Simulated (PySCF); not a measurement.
# M06-2X/cc-pVTZ run of BrF (SMILES FBr)

What is the vertical ionisation energy of BrF at M06-2X/cc-pVTZ? Input form: a Python script.

Program for the calculation: PySCF 2.14.0.

4 further runs of the same task are left out: 4 set aside as unsound or not needed.

**Measured values to compare with.**

From NIST CCCBDB, for the gas: dipole moment 1.42 D.

How close the calculation comes is told below.

### Step 1. The system as given

BrF: 2 atoms, total charge 0, spin state singlet. As SMILES, `FBr`. Geometry: relaxed at PBE0-D4/def2-TZVP.

Bond lengths: F1–Br2 1.754 Å.

### Step 2. A single-point energy at M06-2X/cc-pVTZ

input.py reads:

```python
from pyscf import gto, dft

mol = gto.Mole()
mol.atom = [
    ('F', (-0.000000, -0.000000, 0.023210)),
    ('Br', (0.000000, 0.000000, 1.776730)),
]
mol.charge = 0
mol.verbose = 3
mol.basis = 'cc-pvtz'
mol.max_memory = 1860
mol.build()

mf = dft.RKS(mol, xc='m06-2x')
mf.grids.level = 5
mf.conv_tol = 1e-10
mf.kernel()
if not mf.converged:
    mf = mf.newton().run(mf.mo_coeff, mf.mo_occ)

energy = mf.e_tot
print('Final energy', energy)
```

Command:

```sh
$ OMP_NUM_THREADS=1 python input.py
```

Output:

```text
converged SCF energy = -2674.02040792807
Final energy -2674.0204079280693
```

Wall time 9.3 s (1 thread of Arm Neoverse V2, shared host); peak memory 0.37 GiB.

### Step 3. The doublet cation, same level

run.py reads:

```python
from pyscf import gto, dft

mol = gto.M(
    atom=[
    ('F', (-0.000000, -0.000000, 0.023210)),
    ('Br', (0.000000, 0.000000, 1.776730)),
],
    spin=1,
    max_memory=1860,
    verbose=3,
    charge=1,
    basis='cc-pvtz',
)

ks = dft.UKS(mol, xc='m06-2x')
ks.conv_tol = 1e-10
ks.grids.level = 5
ks.kernel()
if not ks.converged:
    ks = ks.newton().run(ks.mo_coeff, ks.mo_occ)

e_tot = ks.e_tot
print('E = %.10f Eh' % e_tot)
```

Command:

```sh
$ OMP_NUM_THREADS=1 python run.py
```

Output:

```text
converged SCF energy = -2673.58195231804  <S^2> = 0.75534934  2S+1 = 2.0053422
E = -2673.5819523180 Eh
```

Wall time 21 s (1 thread of Arm Neoverse V2, shared host); peak memory 0.38 GiB.

### Step 4. What came out

Level: M06-2X/cc-pVTZ.

| quantity | value |
| --- | --- |
| singlet BrF: total energy | -2674.02041 Eh |
| singlet BrF: dipole moment | 1.49 D |
| singlet BrF: HOMO energy | -10.22 eV |
| singlet BrF: LUMO energy | -2.06 eV |
| singlet BrF: HOMO–LUMO gap | 8.16 eV |
| doublet cation: total energy | -2673.58195 Eh |
| doublet cation: HOMO energy (highest over α and β) | -19.07 eV |
| doublet cation: LUMO energy (lowest over α and β) | -13.35 eV |
| doublet cation: ⟨S²⟩ | 0.755 |
| vertical ionisation energy (to the doublet cation) | 11.931 eV |

**Reading.** The vertical ionisation energy comes to 11.93 eV (275 kcal/mol). −ε(HOMO) before ionisation, 10.22 eV, is 1.71 eV below this ionisation energy. At M06-2X/cc-pVTZ: The measured dipole moment is 1.42 D (NIST CCCBDB); the computed value is 0.07 D (5 %) too high.
